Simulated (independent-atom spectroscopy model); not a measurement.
**Characterising Sm2Al2Fe15 on paper**

Ahead of a measurement on Sm2Al2Fe15, estimate its electron mean free paths, its X-ray refractive index, its photoelectron survey and its attenuation of X-rays.

Program: independent-atom spectroscopy model, version 2. Model: independent atoms, textbook formulas over atomic cross sections; no chemical shifts or fine structure; level and line energies, yields and scattering factors come from tables. All values are calculated, but those marked as tabulated.

**1. The sample**

```
formula          : Sm2Al2Fe15
density          : 7.58 g/cm³ (from a DFT-relaxed cell)
molar mass       : 1192.36 g/mol
atoms per volume : 72.7 per nm³
```

```
element  atoms (%)  mass (%)
     Sm       10.5      25.2
     Al       10.5       4.5
     Fe       78.9      70.3
```

**2. How far electrons travel**

Model: electron mean free paths: inelastic by TPP-2M with the stated gap parameter, elastic and transport from Dirac partial-wave cross sections of free atoms, attenuation length as the inelastic path times 1 - 0.738 albedo.

Input values:

```json
{
  "elements": ["Sm", "Al", "Fe"],
  "counts": [2, 2, 15],
  "density": 7.58,
  "electron_energy": [200.0, 413.0, 1000.0, 1200.0, 2000.0, 3350.0, 8000.0, 10000.0],
  "valence_electrons": 144,
  "tpp_gap_parameter": 0.0
}
```

Units: density in g/cm³, electron_energy in eV, tpp_gap_parameter in eV.

Result record (digits trimmed):

```text
status: converged
inelastic [nm]: [0.59206, 0.90113, 1.6801, 1.9276, 2.8653, 4.3329, 8.9031, 10.746]
elastic [nm]: [0.31673, 0.45558, 0.73537, 0.81632, 1.1004, 1.5204, 2.7494, 3.2152]
transport [nm]: [0.8376, 1.5797, 4.3427, 5.5269, 11.049, 23.361, 88.882, 126.0]
albedo: [0.41412, 0.36324, 0.27895, 0.25858, 0.20592, 0.15646, 0.091048, 0.078585]
attenuation_length [nm]: [0.41111, 0.65957, 1.3342, 1.5598, 2.4298, 3.8326, 8.3049, 10.123]
plasmon_energy [eV]: 27.555
```

```
energy (eV)  inelastic (nm)  elastic (nm)  transport (nm)  3 × attenuation length (nm)
      200.0           0.592         0.317           0.838                         1.23
      413.0           0.901         0.456            1.58                         1.98
       1000            1.68         0.735            4.34                         4.00
       1200            1.93         0.816            5.53                         4.68
       2000            2.87          1.10            11.0                         7.29
       3350            4.33          1.52            23.4                         11.5
       8000            8.90          2.75            88.9                         24.9
      10000            10.7          3.22             126                         30.4
```

**3. X-ray refractive index**

Model: refractive index n = 1 - delta + i beta from Henke atomic scattering factors, independent atoms (rough under about 100 eV); 1/e length of the intensity, critical angle sqrt(2 delta) where beta is under 0.3 delta.

Input values:

```json
{
  "elements": ["Sm", "Al", "Fe"],
  "counts": [2, 2, 15],
  "density": 7.58,
  "photon_energy": [261.0, 392.4, 676.8, 1930.0, 2560.0, 2984.3, 6930.3, 12398.4, 14300.0]
}
```

Units: density in g/cm³, photon_energy in eV.

Result record (digits trimmed):

```text
status: converged
delta: [0.011762, 0.0055546, 0.0012167, 0.00036781, 0.00021273, 0.00015635, 2.5722e-05, 9.3488e-06, 7.0449e-06]
beta: [0.0050064, 0.0016227, 0.00031759, 8.7517e-05, 3.2232e-05, 1.8581e-05, 1.6395e-06, 6.3741e-07, 3.7369e-07]
attenuation_length [um]: [0.075507, 0.15495, 0.45901, 0.58413, 1.1957, 1.7793, 8.6835, 12.485, 18.463]
critical_angle [deg]: ["-", 6.039, 2.8263, 1.554, 1.1818, 1.0132, 0.41095, 0.24775, 0.21507]
electron_density [1/A^3]: 2.0673
```

The same by photon energy:

| energy (eV) | λ (nm) | δ | β | β/δ | 1/e length (μm) |
| --- | --- | --- | --- | --- | --- |
| 261.00 | 4.750 | 0.0118 | 0.00501 | 0.43 | 0.0755 |
| 392.40 | 3.160 | 0.00555 | 0.00162 | 0.29 | 0.155 |
| 676.80 | 1.832 | 0.00122 | 3.18e-04 | 0.26 | 0.459 |
| 1930.0 | 0.6424 | 3.68e-04 | 8.75e-05 | 0.24 | 0.584 |
| 2560.0 | 0.4843 | 2.13e-04 | 3.22e-05 | 0.15 | 1.20 |
| 2984.3 | 0.4155 | 1.56e-04 | 1.86e-05 | 0.12 | 1.78 |
| 6930.3 | 0.1789 | 2.57e-05 | 1.64e-06 | 0.064 | 8.68 |
| 12398 | 0.1000 | 9.35e-06 | 6.37e-07 | 0.068 | 12.5 |
| 14300 | 0.08670 | 7.04e-06 | 3.74e-07 | 0.053 | 18.5 |

**4. Core-level photoelectron peaks**

Model: photoelectron survey: area = atoms x Dirac-Hartree-Slater cross section x dipole angular factor (unpolarised) x TPP-2M path with the stated gap; tabulated elemental binding energies, no chemical shifts, flat transmission; full shells over 14 eV, above 150 eV kinetic energy and 1 percent.

Input values:

```json
{
  "elements": ["Sm", "Al", "Fe"],
  "counts": [2, 2, 15],
  "density": 7.58,
  "photon_energy": 1486.7,
  "source_analyser_angle": 54.7,
  "valence_electrons": 144,
  "tpp_gap_parameter": 0.0
}
```

Units: density in g/cm³, photon_energy in eV, source_analyser_angle in degrees, tpp_gap_parameter in eV.

Result record (digits trimmed):

```text
status: converged
peak_element: ["Sm", "Fe", "Al", "Fe", "Al", "Sm", "Sm", "Sm", "Sm", "Fe", "Fe", "Fe", "Sm", "Sm"]
peak_orbital: ["5p", "3p", "2p", "3s", "2s", "4d", "4p3/2", "4p1/2", "4s", "2p3/2", "2p1/2", "2s", "3d5/2", "3d3/2"]
peak_binding [eV]: [21.3, 52.7, 72.6, 91.3, 117.8, 129.0, 247.4, 265.6, 347.2, 706.8, 719.9, 844.6, 1083.4, 1110.9]
peak_area [% of strongest]: [1.5292, 24.835, 1.0567, 10.954, 1.462, 17.544, 6.4501, 2.9773, 2.428, 100.0, 51.17, 38.095, 32.843, 21.735]
```

With kinetic energies (work function left out):

```csv
peak,binding (eV),kinetic (eV),area (%)
Sm 5p,21.3,1465.4,1.53
Fe 3p,52.7,1434.0,24.8
Al 2p,72.6,1414.1,1.06
Fe 3s,91.3,1395.4,11.0
Al 2s,117.8,1368.9,1.46
Sm 4d,129.0,1357.7,17.5
Sm 4p3/2,247.4,1239.3,6.45
Sm 4p1/2,265.6,1221.1,2.98
Sm 4s,347.2,1139.5,2.43
Fe 2p3/2,706.8,779.9,100
Fe 2p1/2,719.9,766.8,51.2
Fe 2s,844.6,642.1,38.1
Sm 3d5/2,1083.4,403.3,32.8
Sm 3d3/2,1110.9,375.8,21.7
```

Spectrum (XPS); heights are relative areas.

```
   Sm 5p 21.30      1.53 
   Fe 3p 52.70      24.8 ########
   Al 2p 72.60      1.06 
   Fe 3s 91.30      11.0 ####
   Al 2s 117.8      1.46 
   Sm 4d 129.0      17.5 ######
Sm 4p3/2 247.4      6.45 ##
Sm 4p1/2 265.6      2.98 #
   Sm 4s 347.2      2.43 #
Fe 2p3/2 706.8       100 ################################
Fe 2p1/2 719.9      51.2 ################
   Fe 2s 844.6      38.1 ############
 Sm 3d5/2 1083      32.8 ###########
 Sm 3d3/2 1111      21.7 #######
```
(% of the strongest)

**5. Attenuation of hard X-rays**

Model: mass attenuation by the mixture rule over the Elam, Ravel and Sieber tables (photoabsorption, coherent and incoherent scattering); narrow-beam half-value layer.

Input values:

```json
{
  "elements": ["Sm", "Al", "Fe"],
  "counts": [2, 2, 15],
  "density": 7.58,
  "photon_energy": [2.94, 15, 20, 29.1, 59.54, 80, 100, 150, 225.0, 511]
}
```

Units: density in g/cm³, photon_energy in keV.

Result record (digits trimmed):

```text
status: converged
mass_attenuation [cm^2/g]: [766.63, 62.235, 28.351, 10.051, 3.7249, 1.7416, 1.0005, 0.40324, 0.19985, 0.089666]
half_value_layer [mm]: [0.0011928, 0.014693, 0.032255, 0.090982, 0.2455, 0.52506, 0.91395, 2.2677, 4.5757, 10.198]
photo_share [%]: [99.423, 98.081, 96.891, 94.227, 92.531, 87.465, 81.423, 63.997, 41.008, 10.271]
coherent_share [%]: [0.57338, 1.7628, 2.7267, 4.5784, 4.007, 5.2254, 6.1536, 7.3406, 6.9872, 3.2198]
incoherent_share [%]: [0.0038146, 0.15587, 0.38227, 1.1947, 3.4617, 7.3096, 12.423, 28.663, 52.004, 86.51]
```

With the share that passes 1 mm:

| energy (keV) | μ/ρ (cm²/g) | μ (1/cm) | half-value layer (mm) | through 1 mm |
| --- | --- | --- | --- | --- |
| 2.940 | 767 | 5810 | 0.00119 | < 1e-13 |
| 15.00 | 62.2 | 472 | 0.0147 | < 1e-13 |
| 20.00 | 28.4 | 215 | 0.0323 | 4.6e-10 |
| 29.10 | 10.1 | 76.2 | 0.0910 | 4.9e-04 |
| 59.54 | 3.72 | 28.2 | 0.245 | 0.059 |
| 80.00 | 1.74 | 13.2 | 0.525 | 0.27 |
| 100.0 | 1.00 | 7.58 | 0.914 | 0.47 |
| 150.0 | 0.403 | 3.06 | 2.27 | 0.74 |
| 225.0 | 0.200 | 1.51 | 4.58 | 0.86 |
| 511.0 | 0.0897 | 0.680 | 10.2 | 0.93 |

**6. What came out**

| quantity | value |
| --- | --- |
| inelastic path at 1000 eV | 1.68 nm |
| attenuation length there | 1.33 nm |
| free-electron plasmon energy | 27.6 eV |
| δ, β at 14300 eV | 7.04e-06, 3.74e-07 |
| 1/e length at 14300 eV | 18.5 μm |
| critical angle there | 0.215° |
| strongest photoelectron peak | Fe 2p3/2, 706.8 eV |
| half-value layer at 2.940 and 511.0 keV | 0.00119 and 10.2 mm |

At 1000 eV, 95 % of a signal at normal exit comes from the top 4.0 nm (three attenuation lengths). Above that the inelastic path grows about as energy to the power 0.81. The 1/e length at 14300 eV is 240 times that at 261.0 eV. In the survey the strongest is Fe 2p3/2 at 706.8 eV; Fe gives 72 % of the summed signal with 79 % of the atoms. Absorption leads at 150.0 keV and Compton scattering from 225.0 keV on. Bonding is absent from the model, so shifts and fine structure near edges are missing.
